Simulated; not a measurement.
# CH4ClFO2Si: one molecule under many settings

Aim: run CH4ClFO2Si under a spread of inputs, and see what each costs and gives.

Program: an electronic-structure code, Gaussian basis. Level of theory: the settings change from run to run. These are calculated values, not measurements.

**1. The relaxed structure**

An earlier PBE0-D4 in a triple-zeta def2 set relaxation fixed the geometry.

SMILES `OC(F)(Cl)O[SiH3]`, 10 atoms, charge 0, spin multiplicity 1.

Atoms are counted from 1 here; the program's logs count them from 0.

Bond lengths: O1–C2 1.365 Å, O1–H7 0.966 Å, C2–F3 1.350 Å, C2–Cl4 1.788 Å, C2–O5 1.349 Å, O5–Si6 1.674 Å, Si6–H8 1.477 Å, Si6–H9 1.480 Å, Si6–H10 1.483 Å. Angles: C2–O1–H7 107.5°, O1–C2–F3 110.1°, O1–C2–Cl4 106.3°, O1–C2–O5 114.3°, F3–C2–Cl4 107.6°, F3–C2–O5 106.8°, Cl4–C2–O5 111.6°, C2–O5–Si6 125.2°, O5–Si6–H8 103.9°, O5–Si6–H9 110.4°, O5–Si6–H10 109.8°, H8–Si6–H9 111.8°, H8–Si6–H10 110.5°, H9–Si6–H10 110.4°.

**2. wB97/def2-TZVPP**

Set apart from the defaults: the search for lower states set to light.

The input, in.yaml:

```yaml
crystal:
  periodic: [false, false, false]
  atoms:
    - {symbol: O, position_ang: [0.386768, -1.025643, -1.302321]}
    - {symbol: C, position_ang: [-0.763000, -0.564099, -0.728997]}
    - {symbol: F, position_ang: [-1.689435, -1.545204, -0.691403]}
    - {symbol: Cl, position_ang: [-1.379654, 0.721900, -1.807229]}
    - {symbol: O, position_ang: [-0.612873, -0.121521, 0.536652]}
    - {symbol: Si, position_ang: [0.623129, 0.873053, 1.071461]}
    - {symbol: H, position_ang: [0.661564, -1.810651, -0.810245]}
    - {symbol: H, position_ang: [0.194774, 1.273258, 2.427560]}
    - {symbol: H, position_ang: [0.770062, 2.040616, 0.174383]}
    - {symbol: H, position_ang: [1.891565, 0.107190, 1.133141]}
basis:
  gaussian: {orbitals: def2-TZVPP}
hamiltonian: {xc: {name: wB97}}
scf: {lower_state_search: light}
```

Command:

```
> dft run in.yaml --threads 4 --pin off --events-out ev --progress --plain --max-ram 10444MiB
```

Standard output:

```text
Functional definition: wB97
  name "wB97"
  cite "Chai & Head-Gordon, J. Chem. Phys. 128, 084106 (2008) doi:10.1063/1.2834918"
  cite "Becke, J. Chem. Phys. 107, 8554 (1997) doi:10.1063/1.475007"
  parameter omega = 0.4/bohr
  parameter cx1 = 1.13116
  parameter cx2 = -2.74915
  parameter cx3 = 12.0900
  parameter cx4 = -5.71642
  parameter css1 = -2.55352
  parameter css2 = 11.8926
  parameter css3 = -26.9452
  parameter css4 = 17.0927
  parameter cos1 = 3.99051
  parameter cos2 = -17.0066
  parameter cos3 = 1.07292
  parameter cos4 = 8.88211
  # The coefficients of nought are those of the uniform gas.
  exchange = spin_sum(e_x_unif_sr(omega)*poly(b97_u_x, 1, cx1, cx2, cx3, cx4)) + exact_x_lr(omega)
  correlation = spin_sum(e_c_pw_same_spin*poly(b97_u_same, 1, css1, css2, css3, css4))
      + integral(e_c_pw_opposite_spin*poly(b97_u_opposite, 1, cos1, cos2, cos3, cos4))
1456 factors; their error is unknown
412 factors; integrals over basis functions are off by at most 2.5e-5 eV
mean field evaluation 1: about -28311.1009 eV, gradient 6.2e1 eV
mean field evaluation 2: about -28311.6648 eV, gradient 6.3e1 eV
mean field evaluation 4: about -28317.0929 eV, gradient 1.7e0 eV
mean field evaluation 8: about -28317.1001 eV, gradient 3.6e-2 eV
mean field evaluation 16: about -28317.0634 eV, gradient 1.6e-4 eV
mean field -28317.06335558 eV, -1040.6328843226 hartree, gradient 4.7e-5 eV, S^2 0.000000; 0 other end points of the search recorded, 0 dependent functions left out
reference -28317.06334509 eV, -1040.6328839371 hartree; 33, 33 occupied and 231, 231 virtual orbitals, 1456 factors
Total energy: -28317.06334509 eV, -1040.6328839371 hartree
```

Wall time 2.1 s (4 threads of AMD EPYC 9R45, shared host); peak memory 0.59 GiB.

**3. BHLYP/cc-pVDZ**

Set apart from the defaults: charge -1, multiplicity 2, restricted open-shell orbitals, D3(BJ) dispersion.

Changes to in.yaml since step 2:

```diff
@@ -14,4 +14,5 @@
 basis:
-  gaussian: {orbitals: def2-TZVPP}
-hamiltonian: {xc: {name: wB97}}
-scf: {lower_state_search: light}
+  gaussian: {orbitals: cc-pVDZ}
+total_charge: -1
+magnetization: {spin_polarized: false, initial_magnetization: 1}
+hamiltonian: {xc: {name: BHLYP}, dispersion: d3bj}
```

The command is unchanged.

Standard output:

```text
Functional definition: BHLYP
  name "BHLYP"
  cite "Becke, J. Chem. Phys. 98, 1372 (1993) doi:10.1063/1.464304"
  cite "Becke, Phys. Rev. A 38, 3098 (1988) doi:10.1103/PhysRevA.38.3098"
  cite "Lee, Yang & Parr, Phys. Rev. B 37, 785 (1988) doi:10.1103/PhysRevB.37.785"
  parameter a = 0.5
  exchange = (1 - a)*b88_x + a*exact_x
  correlation = lyp_c
1065 factors; integrals over basis functions are off by at most 1.1e-3 eV
mean field evaluation 1: about -28303.5838 eV, gradient 4.7e1 eV
mean field evaluation 2: about -28303.6873 eV, gradient 4.7e1 eV
mean field evaluation 4: about -28308.0313 eV, gradient 1.3e1 eV
mean field evaluation 8: about -28308.4888 eV, gradient 1.6e0 eV
mean field evaluation 16: about -28308.4958 eV, gradient 7.8e-3 eV
mean field evaluation 32: about -28307.8680 eV, gradient 1.0e1 eV
mean field -28308.49576890 eV, -1040.3180313194 hartree, gradient 3.1e-5 eV, S^2 0.750000; 6 other end points of the search recorded, 0 dependent functions left out
reference -28308.49594980 eV, -1040.3180379673 hartree; 34, 33 occupied and 78, 79 virtual orbitals, 1065 factors
Total energy: -28308.82193267 eV, -1040.3300176168 hartree
```

Run time: 2 s. Hardware: 4 threads of AMD EPYC 9R45, shared host; peak memory 0.39 GiB.

**4. PBE/x2c-TZVPPall**

This run has charge +1, multiplicity 2, restricted open-shell orbitals, D4 dispersion, high accuracy.

Changes to in.yaml since step 3:

```diff
@@ -14,5 +14,7 @@
 basis:
-  gaussian: {orbitals: cc-pVDZ}
-total_charge: -1
+  gaussian: {orbitals: x2c-TZVPPall}
+total_charge: 1
 magnetization: {spin_polarized: false, initial_magnetization: 1}
-hamiltonian: {xc: {name: BHLYP}, dispersion: d3bj}
+hamiltonian: {xc: {name: PBE}, dispersion: d4}
+accuracy: high
+output: {forces: true}
```

The command is unchanged.

Standard output (excerpt; [...] marks lines left out):

```text
Functional definition: PBE
  name "PBE"
  cite "Perdew, Burke & Ernzerhof, Phys. Rev. Lett. 77, 3865 (1996) doi:10.1103/PhysRevLett.77.3865"
  parent pbe
[...]
4613 factors; integrals over basis functions are off by at most 3.9e-8 eV
[...]
mean field -28351.58870245 eV, -1041.9016674180 hartree, gradient 1.8e-8 eV, S^2 0.750000; 12 other end points of the search recorded, 0 dependent functions left out
[...]
reference -28351.58870628 eV, -1041.9016675588 hartree; 33, 32 occupied and 231, 232 virtual orbitals, 4613 factors
Total energy: -28351.81079239 eV, -1041.9098290727 hartree
Relativity: scalar
Atom 0 at     0.386768    -1.025643    -1.302321 Å, force     0.172757     0.934032    -0.023452 eV/Å
Atom 1 at    -0.763000    -0.564099    -0.728997 Å, force    -0.776275    -1.547566    -0.981515 eV/Å
Atom 2 at    -1.689435    -1.545204    -0.691403 Å, force    -0.099967     0.036454     0.049147 eV/Å
Atom 3 at    -1.379654     0.721900    -1.807229 Å, force    -0.143700     0.419469    -0.034729 eV/Å
Atom 4 at    -0.612873    -0.121521     0.536652 Å, force    -0.241344     0.018130     0.073735 eV/Å
Atom 5 at     0.623129     0.873053     1.071461 Å, force     0.486041     1.645411     1.035028 eV/Å
Atom 6 at     0.661564    -1.810651    -0.810245 Å, force     0.242744    -0.912909     0.048457 eV/Å
Atom 7 at     0.194774     1.273258     2.427560 Å, force    -0.059374    -0.142887     0.170506 eV/Å
Atom 8 at     0.770062     2.040616     0.174383 Å, force     0.091361    -0.034649    -0.334864 eV/Å
Atom 9 at     1.891565     0.107190     1.133141 Å, force     0.327755    -0.415486    -0.002313 eV/Å
Dipole moment:     0.639606     0.180615     0.397481 e Å
```

It took 16 s on 4 threads of AMD EPYC 9R45, shared host; peak memory 2.1 GiB.

Largest force 2.004 eV/Å.

**5. PBEsol/def2-TZVPD**

Options: D3(BJ) with three-body dispersion.

Changes to in.yaml since step 4:

```diff
@@ -14,7 +14,3 @@
 basis:
-  gaussian: {orbitals: x2c-TZVPPall}
-total_charge: 1
-magnetization: {spin_polarized: false, initial_magnetization: 1}
-hamiltonian: {xc: {name: PBE}, dispersion: d4}
-accuracy: high
-output: {forces: true}
+  gaussian: {orbitals: def2-TZVPD}
+hamiltonian: {xc: {name: PBEsol}, dispersion: d3bjatm}
```

Launched as before.

Standard output:

```text
Functional definition: PBEsol
  name "PBEsol"
  cite "Perdew et al., Phys. Rev. Lett. 100, 136406 (2008) doi:10.1103/PhysRevLett.100.136406"
  cite "Perdew, Burke & Ernzerhof, Phys. Rev. Lett. 77, 3865 (1996) doi:10.1103/PhysRevLett.77.3865"
  parent pbesol
  exchange = pbesol_x
  correlation = pbesol_c
1498 factors; their error is unknown
mean field evaluation 1: about -28234.3526 eV, gradient 7.0e1 eV
mean field evaluation 2: about -28206.7117 eV, gradient 1.4e2 eV
mean field evaluation 4: about -28241.8642 eV, gradient 1.2e1 eV
mean field evaluation 8: about -28242.0966 eV, gradient 7.4e-2 eV
mean field evaluation 16: about -28242.0745 eV, gradient 8.9e-5 eV
mean field -28242.07447145 eV, -1037.8770936603 hartree, gradient 2.2e-5 eV, S^2 0.000000; 0 other end points of the search recorded, 0 dependent functions left out
reference -28242.07453816 eV, -1037.8770961116 hartree; 33, 33 occupied and 249, 249 virtual orbitals, 1498 factors
Total energy: -28242.16769493 eV, -1037.8805195598 hartree
```

Run time: 1.1 s. Hardware: 4 threads of AMD EPYC 9R45, shared host; peak memory 0.47 GiB.

**6. B2PLYP/aug-cc-pVDZ**

This run has atoms shaken by 0.15 Å, density fitting with cc-pVTZ-jkfit, a point charge of 1.00 e beside it.

The input, in.yaml:

```yaml
crystal:
  periodic: [false, false, false]
  atoms:
    - {symbol: O, position_ang: [0.570706, -0.889681, -1.640878]}
    - {symbol: C, position_ang: [-0.794769, -0.561400, -0.668419]}
    - {symbol: F, position_ang: [-1.539183, -1.790138, -0.851214]}
    - {symbol: Cl, position_ang: [-1.516161, 0.944573, -1.975884]}
    - {symbol: O, position_ang: [-0.484407, -0.300380, 0.455948]}
    - {symbol: Si, position_ang: [0.574747, 0.841358, 1.101699]}
    - {symbol: H, position_ang: [0.905952, -1.708638, -0.808821]}
    - {symbol: H, position_ang: [0.086905, 1.123674, 2.257843]}
    - {symbol: H, position_ang: [0.758453, 1.941306, 0.311756]}
    - {symbol: H, position_ang: [1.798743, 0.199196, 1.488036]}
basis:
  gaussian: {orbitals: aug-cc-pVDZ, fitting: {mean_field: cc-pVTZ-jkfit}, point_charges: [{charge: 1.00, position_ang: [6.341, 0.947, 0.714]}]}
hamiltonian: {xc: {name: B2PLYP}}
output: {forces: true}
```

Same command.

Standard output (excerpt; [...] marks lines left out):

```text
Functional definition: B2PLYP
  name "B2PLYP"
  cite "Grimme, J. Chem. Phys. 124, 034108 (2006) doi:10.1063/1.2148954"
  cite "Becke, Phys. Rev. A 38, 3098 (1988) doi:10.1103/PhysRevA.38.3098"
  cite "Lee, Yang & Parr, Phys. Rev. B 37, 785 (1988) doi:10.1103/PhysRevB.37.785"
[...]
678 factors; integrals over basis functions are off by at most 3.0e-1 eV
[...]
mean field -28288.50375502 eV, -1039.5833383606 hartree, gradient 1.3e-6 eV, S^2 0.000000; 0 other end points of the search recorded, 0 dependent functions left out
14 core orbitals not correlated: weight in the atoms' cores, before any rotation towards them, 1.000 or more for the frozen orbitals, at most 0.000 for the correlated occupied ones
reference -28288.50396368 eV, -1039.5833460287 hartree; 19, 19 occupied and 149, 149 virtual orbitals, 678 factors
second order -34.91711589 eV of doubles, -0.00000000 eV of singles
[...]
Atom 0 at     0.570706    -0.889681    -1.640878 Å, force    -1.132788    -2.744484     6.271130 eV/Å
Atom 1 at    -0.794769    -0.561400    -0.668419 Å, force     0.320700    -3.244727   -11.027175 eV/Å
Atom 2 at    -1.539183    -1.790138    -0.851214 Å, force     0.803219     2.956852     0.849971 eV/Å
Atom 3 at    -1.516161     0.944573    -1.975884 Å, force     0.507893    -1.858142     2.089712 eV/Å
Atom 4 at    -0.484407    -0.300380     0.455948 Å, force    -0.401962     0.557004     5.210254 eV/Å
Atom 5 at     0.574747     0.841358     1.101699 Å, force     2.023025    -1.396207    -2.048472 eV/Å
Atom 6 at     0.905952    -1.708638    -0.808821 Å, force    -0.982411     3.179293    -4.045427 eV/Å
Atom 7 at     0.086905     1.123674     2.257843 Å, force    -2.584146     1.347809     4.881434 eV/Å
Atom 8 at     0.758453     1.941306     0.311756 Å, force     0.292292     1.970242    -1.847142 eV/Å
Atom 9 at     1.798743     0.199196     1.488036 Å, force     1.133185    -0.759506    -0.297474 eV/Å
Dipole moment:     0.203931     0.171926     0.876804 e Å
```

Wall time 3 s (4 threads of AMD EPYC 9R45, shared host); peak memory 0.54 GiB.

Largest force 11.499 eV/Å, dipole 4.40 D.

[end of part 1 of 2]
